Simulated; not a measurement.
# Rb2Te5: a trial structure relaxed, part 2 of 3

Where does Rb2Te5 go from the start given, structure listed in a database for this formula (C2/m, No. 12)?

DFT PBE, scalar-relativistic, plane waves, PAW. Earlier steps stand in the parts before.

## (3) Full relaxation

Input file input.yaml:

```yaml
crystal:
  lattice:
    - [5.8679915671, -4.6362180809, 0.0]
    - [5.8679915671, 4.6362180809, 0.0]
    - [-2.633865181, 0.0, 5.1772164689]
  atoms:
    - { symbol: Rb, position: [0.31837429, 0.31837429, 0.64139643] }
    - { symbol: Rb, position: [0.68162571, 0.68162571, 0.35860357] }
    - { symbol: Te, position: [0.0, 0.0, 0.0] }
    - { symbol: Te, position: [0.85460451, 0.32991624, 0.75896072] }
    - { symbol: Te, position: [0.67008376, 0.14539549, 0.24103928] }
    - { symbol: Te, position: [0.14539549, 0.67008376, 0.24103928] }
    - { symbol: Te, position: [0.32991624, 0.85460451, 0.75896072] }
basis:
  ecutwfc: 420
kpoints:
  mp_grid: { grid: [6, 6, 8] }
hamiltonian:
  xc: pbe
scf:
  occupations: { method: gaussian, width: 0.02 }
output:
  forces: true
  stress: true
  eigenvalues: true
  write_density: true
  write_potential: true
  elf: true
  volumetric_format: npy
relax:
  adjacent_minimum: "off"
  f_tol: 0.01
  max_steps: 80
  cell: { stress_tol: 0.05 }
```

The run is started by

```console
$ dft run input.yaml --threads 1 --pin off --max-ram 2560MiB --backend cpu --events-out ev --progress --plain --runs-dir out
```

What it wrote:

```text
Warning: RAYON_NUM_THREADS=1 ignored (pool sized by the plan → 1); use --threads N
Engine: dft, x86_64-unknown-linux-gnu
Pseudopotentials: kind: paw
Pseudopotential: Rb, paw, valence charge 9, recommended cutoff 420 eV (normal), Rb.paw
Pseudopotential: Te, paw, valence charge 16, recommended cutoff 420 eV (normal), Te.paw
Functional definition: PBE
  parameter kappa = 0.804
  parameter beta = 0.06672455060314922
  exchange = pbe_x(kappa = kappa, mu = beta*pi^2/3)
  correlation = pbe_c(beta = beta)
Crystal: 7 atoms, lattice volume = 281.695 Å³
Basis set: ecut = 420 eV, 5529 PW (Γ), exchange–correlation on 100×100×80 points (8 copies of the dense FFT grid, shifted against one another)
Bands: 59, of which v1, the nominal top of the filled ones, is band 49 counted from 1 (48 counted from 0)
Symmetry: 4 space group operations
Space group: C2/m (ITA 12), of the structure as read, at distance tolerance 6.6e-5 Å
k-points: 89 of 288
Non-local potential: Rb, projectors of the file, l = 0: 3, l = 1: 2, l = 2: 2
Non-local potential: Te, projectors of the file, l = 0: 2, l = 1: 2, l = 2: 2, l = 3: 2
PAW form: soft (Blöchl's): semilocal exchange-correlation on the pseudo side does not see the compensation charge
PAW one-centre angular grid: Rb, 110 points (default); XC on 64 Gauss nodes
PAW one-centre angular grid: Te, 590 points (default); XC on 64 Gauss nodes
Initial density: superposition of atomic densities (neutral atoms: chi_scale 0, normalization atom), corrected by the library's trained network
Initial wavefunctions: pseudopotential atomic-orbital guess
Functional: x = pbe(κ = 0.804, μ = 0.2195149727645171), c = pbe(β = 0.06672455060314922)
SCF iter   1: F=—  HF=-41438.277332 eV  |F-HF|=—  |Δ(HF+E_count)|=         —  Δρ=1.58e-3  dr2=1.15e-2  ethr=1.77e-3  ⟨swp⟩=9.5  Hψ=22706  notcnv=0  defer=12
preconditioner: auto → Resta (q_TF=auto, 2.288 Å⁻¹)  ε∞=3.2  [insulator: Δε(μ)=0.339 eV  Ē_g=9.953 eV  σ=0.020 eV  W_gap=1.00  n_scr=50 (ndim 8)  ℏωp=14.7 eV  f_vac=0.074  D(μ)=0.00/eV (n_scr^D=0)  ε∞_Penn≈3.2]
SCF iter   2: F=—  HF=-41438.274406 eV  |F-HF|=—  |Δ(HF+E_count)|=   2.93e-3  Δρ=8.43e-4  dr2=2.44e-3  ethr=1.18e-5  ⟨swp⟩=2.6  Hψ=10913  notcnv=0  defer=513
SCF iter   3: F=—  HF=-41438.275162 eV  |F-HF|=—  |Δ(HF+E_count)|=   7.56e-4  Δρ=2.80e-4  dr2=2.39e-4  ethr=2.49e-6  ⟨swp⟩=2.0  Hψ=9031  notcnv=0  defer=513
SCF iter   4: F=—  HF=-41438.275338 eV  |F-HF|=—  |Δ(HF+E_count)|=   1.76e-4  Δρ=1.03e-4  dr2=3.59e-5  ethr=2.44e-7  ⟨swp⟩=2.0  Hψ=6696  notcnv=0  defer=513
SCF iter   5: F=—  HF=-41438.275495 eV  |F-HF|=—  |Δ(HF+E_count)|=   1.57e-4  Δρ=2.16e-5  dr2=1.99e-6  ethr=3.67e-8  ⟨swp⟩=3.0  Hψ=8846  notcnv=0  defer=513
SCF iter   6: F=—  HF=-41438.275498 eV  |F-HF|=—  |Δ(HF+E_count)|=   2.56e-6  Δρ=6.87e-6  dr2=2.46e-7  ethr=2.03e-9  ⟨swp⟩=2.0  Hψ=6777  notcnv=0  defer=513
SCF iter   7: F=-41438.275498 eV  HF=-41438.275498 eV  |F-HF|=4.34e-9  |Δ(HF+E_count)|=   7.08e-8  Δρ=2.36e-6  dr2=2.27e-8  ethr=1.02e-10  ⟨swp⟩=18.5  Hψ=43372  notcnv=0
SCF 1 converged in 7 iterations: F = -41438.275498 eV  dr2 = 2.27e-8
relax step   1: F+E_penalty+E_count = -41438.27549766 eV  Δ(F+E_penalty+E_count) = +0.000e0 eV  max|allowed force component| = 1.633e-1 eV/Å  Δτ_max = 0.0000 Å  P = +0.519 GPa  Ω = 281.695 Å³  (7 SCF iters, dr2 threshold 1.00e-7 eV, accepted)
Crystal: 7 atoms, lattice volume = 285.573 Å³
Basis set: ecut = 420 eV, 5597 PW (Γ), exchange–correlation on 100×100×80 points (8 copies of the dense FFT grid, shifted against one another)
Initial density: handed on by an earlier stage of this run
Initial wavefunctions: those handed on with the density
iter 1 solved again at ethr=3.58e-6 eV; its pass at ethr=3.10e-3 eV (dr2=3.51e-3 eV) is discarded
SCF iter   1: F=—  HF=-41438.290972 eV  |F-HF|=—  |Δ(HF+E_count)|=         —  Δρ=7.28e-4  dr2=3.18e-3  ethr=3.58e-6  ⟨swp⟩=3.2  Hψ=26680  notcnv=0
preconditioner: auto → Resta (q_TF=auto, 2.283 Å⁻¹)  ε∞=3.2  [insulator: Δε(μ)=0.289 eV  Ē_g=9.907 eV  σ=0.020 eV  W_gap=1.00  n_scr=50 (ndim 8)  ℏωp=14.6 eV  f_vac=0.076  D(μ)=0.00/eV (n_scr^D=0)  ε∞_Penn≈3.2]
SCF iter   2: F=—  HF=-41438.290321 eV  |F-HF|=—  |Δ(HF+E_count)|=   6.51e-4  Δρ=3.72e-4  dr2=5.79e-4  ethr=3.25e-6  ⟨swp⟩=2.0  Hψ=5877  notcnv=0
SCF iter   3: F=—  HF=-41438.290345 eV  |F-HF|=—  |Δ(HF+E_count)|=   2.40e-5  Δρ=1.14e-4  dr2=6.26e-5  ethr=5.91e-7  ⟨swp⟩=2.0  Hψ=6315  notcnv=0
SCF iter   4: F=—  HF=-41438.290346 eV  |F-HF|=—  |Δ(HF+E_count)|=   4.02e-7  Δρ=3.37e-5  dr2=5.33e-6  ethr=6.38e-8  ⟨swp⟩=2.0  Hψ=7151  notcnv=0
SCF iter   5: F=-41438.290347 eV  HF=-41438.290347 eV  |F-HF|=1.25e-7  |Δ(HF+E_count)|=   1.34e-6  Δρ=1.05e-5  dr2=4.71e-7  ethr=7.14e-10  ⟨swp⟩=15.5  Hψ=50379  notcnv=0
SCF 2 converged in 5 iterations: F = -41438.290347 eV  dr2 = 4.71e-7
  Residual-converged pass: ⟨swp⟩=1.0  Hψ=5609  notcnv=0  max |occ|·‖R‖ = 7.1e-9 eV (tolerance 1.0e-8 eV)  dr2=4.71e-7  dr2_onsite=6.82e-8  max |Δocc| = 1.4e-34
relax step   2: F+E_penalty+E_count = -41438.29034733 eV  Δ(F+E_penalty+E_count) = -1.485e-2 eV  max|allowed force component| = 2.925e-2 eV/Å  Δτ_max = 0.0180 Å  P = +0.069 GPa  Ω = 285.573 Å³  energy of the carried Pulay correction = -3.416e-4 eV  (5 SCF iters, dr2 threshold 7.00e-7 eV, accepted)
Crystal: 7 atoms, lattice volume = 287.838 Å³
Basis set: ecut = 420 eV, 5645 PW (Γ), exchange–correlation on 100×100×80 points (8 copies of the dense FFT grid, shifted against one another)
iter 1 solved again at ethr=3.12e-6 eV; its pass at ethr=3.10e-3 eV (dr2=3.06e-3 eV) is discarded
SCF iter   1: F=—  HF=-41438.296614 eV  |F-HF|=—  |Δ(HF+E_count)|=         —  Δρ=7.61e-4  dr2=2.70e-3  ethr=3.12e-6  ⟨swp⟩=3.5  Hψ=26621  notcnv=0
preconditioner: auto → Resta (q_TF=auto, 2.280 Å⁻¹)  ε∞=3.2  [insulator: Δε(μ)=0.278 eV  Ē_g=9.899 eV  σ=0.020 eV  W_gap=1.00  n_scr=54 (ndim 8)  ℏωp=14.5 eV  f_vac=0.080  D(μ)=0.00/eV (n_scr^D=0)  ε∞_Penn≈3.2]
SCF iter   2: F=—  HF=-41438.296034 eV  |F-HF|=—  |Δ(HF+E_count)|=   5.81e-4  Δρ=3.96e-4  dr2=6.95e-4  ethr=2.75e-6  ⟨swp⟩=1.5  Hψ=5317  notcnv=0
SCF iter   3: F=—  HF=-41438.295881 eV  |F-HF|=—  |Δ(HF+E_count)|=   1.52e-4  Δρ=7.50e-5  dr2=2.82e-5  ethr=7.09e-7  ⟨swp⟩=2.0  Hψ=7074  notcnv=0
SCF iter   4: F=—  HF=-41438.295991 eV  |F-HF|=—  |Δ(HF+E_count)|=   1.10e-4  Δρ=2.82e-5  dr2=3.89e-6  ethr=2.88e-8  ⟨swp⟩=2.0  Hψ=9612  notcnv=0
SCF iter   5: F=—  HF=-41438.295993 eV  |F-HF|=—  |Δ(HF+E_count)|=   1.35e-6  Δρ=8.20e-6  dr2=3.85e-7  ethr=3.97e-9  ⟨swp⟩=2.0  Hψ=9612  notcnv=0
SCF iter   6: F=-41438.295993 eV  HF=-41438.295993 eV  |F-HF|=1.07e-8  |Δ(HF+E_count)|=   2.82e-7  Δρ=3.01e-6  dr2=4.10e-8  ethr=1.20e-10  ⟨swp⟩=14.2  Hψ=43761  notcnv=0
SCF 3 converged in 6 iterations: F = -41438.295993 eV  dr2 = 4.10e-8
relax step   3: F+E_penalty+E_count = -41438.29599292 eV  Δ(F+E_penalty+E_count) = -5.646e-3 eV  max|allowed force component| = 1.565e-2 eV/Å  Δτ_max = 0.0208 Å  P = -0.013 GPa  Ω = 287.838 Å³  energy of the carried Pulay correction = -5.391e-4 eV  (6 SCF iters, dr2 threshold 1.17e-7 eV, accepted)
[... 12 lines left out ...]
relax step   4: F+E_penalty+E_count = -41438.27941988 eV  Δ(F+E_penalty+E_count) = +1.657e-2 eV  max|allowed force component| = 1.236e-1 eV/Å  Δτ_max = 0.0311 Å  P = -0.269 GPa  Ω = 289.021 Å³  energy of the carried Pulay correction = -6.415e-4 eV  (7 SCF iters, dr2 threshold 5.78e-8 eV, rejected (line search))
[... 14 lines left out ...]
relax step   5: F+E_penalty+E_count = -41438.29725165 eV  Δ(F+E_penalty+E_count) = -1.259e-3 eV  max|allowed force component| = 8.242e-3 eV/Å  Δτ_max = 0.0055 Å  P = -0.029 GPa  Ω = 288.273 Å³  energy of the carried Pulay correction = -5.768e-4 eV  (9 SCF iters, accepted)
[... 11 lines left out ...]
relax step   6: F+E_penalty+E_count = -41438.29749762 eV  Δ(F+E_penalty+E_count) = -2.460e-4 eV  max|allowed force component| = 8.213e-3 eV/Å  Δτ_max = 0.0044 Å  P = -0.016 GPa  Ω = 288.210 Å³  energy of the carried Pulay correction = -5.713e-4 eV  (6 SCF iters, dr2 threshold 1.18e-8 eV, accepted)
[... 12 lines left out ...]
relax step   7: F+E_penalty+E_count = -41438.29765589 eV  Δ(F+E_penalty+E_count) = -1.583e-4 eV  max|allowed force component| = 2.457e-3 eV/Å  Δτ_max = 0.0068 Å  P = +0.003 GPa  Ω = 288.020 Å³  energy of the carried Pulay correction = -5.548e-4 eV  (8 SCF iters, accepted)
Basis set: ecut = 420 eV, 5645 PW (Γ), exchange–correlation on 108×108×80 points (8 copies of the dense FFT grid, shifted against one another)
Initial wavefunctions: pseudopotential atomic-orbital guess (no wavefunctions were taken with the density)
iter 1 solved again at ethr=5.76e-7 eV; its pass at ethr=3.10e-3 eV (dr2=5.64e-4 eV) is discarded
SCF iter   1: F=—  HF=-41438.294016 eV  |F-HF|=—  |Δ(HF+E_count)|=         —  Δρ=1.93e-4  dr2=2.83e-6  ethr=5.76e-7  ⟨swp⟩=3.8  Hψ=35973  notcnv=0
SCF iter   2: F=—  HF=-41438.297157 eV  |F-HF|=—  |Δ(HF+E_count)|=   3.14e-3  Δρ=9.72e-5  dr2=6.12e-7  ethr=2.89e-9  ⟨swp⟩=3.4  Hψ=11768  notcnv=0
SCF iter   3: F=—  HF=-41438.298167 eV  |F-HF|=—  |Δ(HF+E_count)|=   1.01e-3  Δρ=1.37e-5  dr2=2.54e-8  ethr=6.25e-10  ⟨swp⟩=2.0  Hψ=7387  notcnv=0
SCF iter   4: F=—  HF=-41438.298187 eV  |F-HF|=—  |Δ(HF+E_count)|=   2.00e-5  Δρ=1.07e-6  dr2=3.87e-9  ethr=2.59e-11  ⟨swp⟩=2.0  Hψ=9612  notcnv=0
SCF iter   5: F=—  HF=-41438.298187 eV  |F-HF|=—  |Δ(HF+E_count)|=   5.28e-8  Δρ=3.79e-7  dr2=6.37e-10  ethr=3.94e-12  ⟨swp⟩=2.0  Hψ=9612  notcnv=0
SCF iter   6: F=-41438.298187 eV  HF=-41438.298187 eV  |F-HF|=2.91e-11  |Δ(HF+E_count)|=   5.02e-9  Δρ=9.39e-8  dr2=6.52e-11  ethr=1.00e-12  ⟨swp⟩=6.4  Hψ=29216  notcnv=0
SCF 8 converged in 6 iterations: F = -41438.298187 eV  dr2 = 6.52e-11
relax step   8: F+E_penalty+E_count = -41438.29818672 eV  Δ(F+E_penalty+E_count) = -5.308e-4 eV  max|allowed force component| = 2.459e-3 eV/Å  Δτ_max = 0.0000 Å  P = +0.002 GPa  Ω = 288.020 Å³  stress off target by 2.92e-2 GPa  SCF on the basis re-selected at this cell (its energy is not comparable with the rows above)  (6 SCF iters)
basis re-selected at this cell: Δ(F+E_penalty+E_count) = -5.308e-4 eV, ΔP = -0.001 GPa vs the last step (what re-selecting the basis moved, of the pressure what is left beyond the Pulay correction that the steps carried, after the strain that the cell walked since its last selection, with what the two solves' SCF thresholds leave and, on support functions, any second-order correction that the steps lacked; it is no measure of the basis error at this ecutwfc). The dense FFT grid was sized anew with the basis: this SCF ran on 54×54×40 points, the steps before it on 50×50×40, so part of this shift can come from that change (see relax.cell in the input reference). This SCF's stress stands 2.92e-2 GPa from its target on what of the cell is left free (relax.cell.stress_tol is 5.00e-2 GPa) and its largest allowed force component is 2.46e-3 eV/Å (relax.f_tol is 1.00e-2 eV/Å): within both
SCF converged after 6 iterations
Free energy (F): -41438.298187 eV
Harris-Foulkes:  -41438.298187 eV  (|F-HF|=2.91e-11)
Internal energy: -41438.298187 eV  (E = F + TS)
E sigma→0 (E₀):  -41438.298187 eV
Fermi energy:    6.075626 eV
--- Per-component energies (eV) ---
  E_band       = -1649.772280
  E_kinetic    = 1285.556828
  E_local      = -9190.261564  (includes V_loc(G=0)·N_el)
  E_nonlocal   = -1205.245129
  E_hartree    = 5113.419635
  E_xc         = -881.790650
  E_vxc        = -793.106227  (∫ρ·V_xc dr)
  E_paw        = -28547.395552  (= ΣΔE_a)
  E_vpaw       = -1973.554823  (= ΣTr[D̂ρ^β])
  E_aug_tail   = -0.000877  (compensation charges beyond the density's cutoff)
  E_ewald      = -8012.580878
  E_smearing   = -0.000000  (= −TS)
  E_closure    = 0.000000  (closes the sum)
  Σ components = -41438.298187   (vs F -41438.298187, Δ=0.00e0)
--- Forces (eV/Å), atoms counted from 1 ---
  atom   1  Rb    -0.00245932     0.00000000    -0.00045451
  atom   2  Rb     0.00245932     0.00000000     0.00045451
  atom   3  Te     0.00000000     0.00000000     0.00000000
  atom   4  Te     0.00018551    -0.00038668     0.00008002
  atom   5  Te    -0.00018551    -0.00038668    -0.00008002
  atom   6  Te    -0.00018551     0.00038668    -0.00008002
  atom   7  Te     0.00018551     0.00038668     0.00008002
  max |Σ_I F_I| component: 5.42e-20 eV/Å
--- Stress (GPa, compression-positive) ---
       -0.002483       0.000000       0.016119
        0.000000      -0.011443       0.000000
        0.016119       0.000000       0.020968
  P = ⅓ Tr σ = 0.0023 GPa (0.023 kbar)
--- Band table (eV; the first three rows and the last of 89) ---
  k-point 0: bands = ["-31.3329", "-31.3290", "-31.0952", "-31.0892", "-31.0126", "-30.7996", "-30.7975", "-30.7270", "-30.7267", "-30.7247", "-30.7231", "-30.6966", "-30.6951", "-30.6130", "-30.6128", "-30.6121", "-30.6111", "-30.5006", "-30.5003", "-30.4973", "-30.4970", "-30.4863", "-30.4862", "-30.4817", "-30.4812", "-21.1163", "-21.1100", "-6.4796", "-5.5081", "-5.3081", "-5.2995", "-5.2294", "-5.2234", "-5.1892", "-5.1535", "-4.3216", "-4.0071", "-3.4938", "1.7139", "1.7845", "2.3615", "3.6463", "3.7063", "3.7128", "3.8993", "4.5044", "4.9689", "4.9866", "5.9419", "6.5736", "7.1108", "7.5514", "8.4261", "8.5666", "8.9153", "10.7592", "10.9368", "11.0349", "11.1329"]
  k-point 1: bands = ["-31.3329", "-31.3290", "-31.0952", "-31.0892", "-31.0125", "-30.7993", "-30.7978", "-30.7269", "-30.7268", "-30.7244", "-30.7232", "-30.6965", "-30.6955", "-30.6130", "-30.6125", "-30.6123", "-30.6113", "-30.5006", "-30.5003", "-30.4973", "-30.4970", "-30.4862", "-30.4862", "-30.4817", "-30.4813", "-21.1160", "-21.1102", "-6.4313", "-5.5358", "-5.3033", "-5.2838", "-5.2308", "-5.2247", "-5.1887", "-5.1703", "-4.4615", "-3.9458", "-3.4603", "1.6799", "1.8454", "2.3720", "3.5782", "3.6519", "3.9234", "4.1301", "4.4086", "4.5449", "4.9703", "5.7621", "7.1321", "7.1445", "7.6454", "8.3235", "8.7041", "9.1297", "10.5972", "10.6191", "10.7596", "11.1851"]
  k-point 2: bands = ["-31.3329", "-31.3290", "-31.0952", "-31.0892", "-31.0125", "-30.7987", "-30.7985", "-30.7270", "-30.7267", "-30.7238", "-30.7237", "-30.6962", "-30.6960", "-30.6127", "-30.6126", "-30.6118", "-30.6118", "-30.5005", "-30.5002", "-30.4974", "-30.4971", "-30.4862", "-30.4858", "-30.4819", "-30.4815", "-21.1154", "-21.1107", "-6.2905", "-5.5869", "-5.2943", "-5.2635", "-5.2464", "-5.2256", "-5.2042", "-5.1825", "-4.7768", "-3.7983", "-3.4099", "1.6400", "1.7976", "2.6498", "3.1625", "3.6529", "4.0276", "4.2558", "4.4284", "4.7971", "5.0125", "5.3559", "7.1533", "7.5891", "7.9249", "8.0689", "9.1767", "9.3476", "10.1028", "10.3336", "10.5841", "10.9014"]
  k-point 88: bands = ["-31.3329", "-31.3290", "-31.0952", "-31.0893", "-31.0124", "-30.8005", "-30.7966", "-30.7280", "-30.7271", "-30.7239", "-30.7227", "-30.6976", "-30.6944", "-30.6131", "-30.6127", "-30.6122", "-30.6110", "-30.5004", "-30.4999", "-30.4975", "-30.4974", "-30.4865", "-30.4851", "-30.4823", "-30.4814", "-21.1156", "-21.1104", "-6.0174", "-5.6746", "-5.5531", "-5.3020", "-5.2617", "-5.2013", "-5.1973", "-4.9714", "-4.9711", "-4.2547", "-2.7119", "1.4762", "1.9803", "2.0595", "3.1133", "3.4326", "4.0862", "4.4744", "4.7396", "4.8469", "4.9116", "5.7727", "6.2666", "7.1643", "7.9757", "8.2560", "9.9378", "10.0305", "10.6677", "10.8893", "11.6884", "11.7120"]
--- Relaxed structure (7 steps of the walk, 6 accepted, 1 SCFs on fresh bases) ---
  F+E_penalty+E_count = -41438.29818672 eV   max|allowed force component| = 2.459e-3 eV/Å   (the final SCF, on the basis selected at the relaxed cell)
  cell:  # Å, volume = 288.0203 Å³
    - [5.826344022630867, -4.726812615078818, -0.08869591088216282]
    - [5.826344022630867, 4.726812615078818, -0.08869591088216282]
    - [-2.6934262606803765, 4.132863393579137e-33, 5.270122284229593]
  atoms:
    - { symbol: Rb, position: [0.316326545453665, 0.316326545453665, 0.6389794048647547] }
    - { symbol: Rb, position: [0.6836734545463349, 0.6836734545463349, 0.3610205951352454] }
    - { symbol: Te, position: [-3.738199464257997e-20, -2.4018859264727072e-20, -8.975055934276681e-20] }
    - { symbol: Te, position: [0.8573172905927033, 0.3270475796063707, 0.7634939393227448] }
    - { symbol: Te, position: [0.6729524203936296, 0.14268270940729688, 0.23650606067725546] }
    - { symbol: Te, position: [0.14268270940729688, 0.6729524203936296, 0.23650606067725546] }
    - { symbol: Te, position: [0.3270475796063707, 0.8573172905927033, 0.7634939393227448] }
```

Run time: 6.4 min. Hardware: 1 thread of Intel Xeon 6975P-C (Granite Rapids), shared host; peak memory 1.2 GiB.

The steps of the relaxation:

| step | E - E(step 1) (eV/cell) | largest force component (eV/Å) | pressure (GPa) | volume (Å³) |
| --- | --- | --- | --- | --- |
| 1 | 0.0000 | 0.1633 | 0.52 | 281.70 |
| 2 | -0.0148 | 0.0293 | 0.07 | 285.57 |
| 3 | -0.0205 | 0.0156 | -0.01 | 287.84 |
| 4 | -0.0039 | 0.1236 | -0.27 | 289.02 |
| 5 | -0.0218 | 0.0082 | -0.03 | 288.27 |
| 6 | -0.0220 | 0.0082 | -0.02 | 288.21 |
| 7 | -0.0222 | 0.0025 | 0.00 | 288.02 |
| 8 | -0.0227 | 0.0025 | 0.00 | 288.02 |

Step 1 is the start. Step 8 repeats the geometry before it on a plane-wave basis chosen anew for that cell, so its energy need not be comparable with the rows above. Step 4 was tried and not accepted.

Lengths and angles in the start's conventional setting:

|  | before | after | change |
| --- | --- | --- | --- |
| a (Å) | 11.736 | 11.654 | -0.7 % |
| b (Å) | 9.272 | 9.454 | +2.0 % |
| c (Å) | 5.809 | 5.919 | +1.9 % |
| β (°) | 116.96 | 117.94 | +0.8 % |
| volume (Å³/atom) | 40.24 | 41.15 | +2.2 % |
| shortest distance (Å) | 2.799 | 2.840 | +1.5 % |
| space group (0.01 Å) | C2/m | C2/m | same |

Forces and stress were held to the start's 4 operations: a distortion of lower symmetry was not tested.

The maps below are laid out on this run's own conventional cell (a, b, c = 11.654, 9.454, 5.919 Å).

Density in a lattice plane of the grid's cell (edges 11.65 and 5.92 Å, at 0.000 of the third edge), which holds Rb and Te.

Ten even steps from ' ' (0.01 e/Å³) to '@' (17.52 e/Å³):
```
::                                            ::
                                                
              ......                            
                ..                              
                                                
                                ..              
                              ......            
                                                
::::                                            
@@==                                          ==
```
Columns run along the first of these edges and rows up along the second, over one cell in 24 and 10 even steps from the bottom left corner. Atoms in the plane (fractional): Rb at (0.32, 0.64), Rb at (0.68, 0.36), Te at (0.00, 0.00).

ELF in the same plane.

Values, 6 rows by 12 columns:
```
0.48 0.16 0.04 0.04 0.81 0.71 0.01 0.03 0.02 0.01 0.72 0.68
0.08 0.05 0.02 0.87 0.05 0.78 0.01 0.02 0.01 0.06 0.08 0.51
0.01 0.01 0.09 0.88 0.87 0.03 0.01 0.03 0.87 0.88 0.09 0.01
0.08 0.51 0.08 0.06 0.01 0.02 0.01 0.78 0.05 0.87 0.02 0.05
0.48 0.68 0.72 0.01 0.02 0.03 0.01 0.71 0.81 0.04 0.04 0.16
0.37 0.51 0.12 0.01 0.01 0.01 0.00 0.01 0.01 0.01 0.12 0.51
```
Columns run along the first of these edges and rows up along the second, over one cell in 12 and 6 even steps from the bottom left corner. Atoms in the plane (fractional): Rb at (0.32, 0.64), Rb at (0.68, 0.36), Te at (0.00, 0.00).

Both are smooth fields of the valence electrons: close to the nuclei they are not physical.

The highest ELF values outside the cores: 0.88 beside Te, off the lines to its neighbours, 1.4 Å from Te; 0.61 on the Te–Te line, 1.4 Å from Te.

(Part 2 of 3 ends here.)
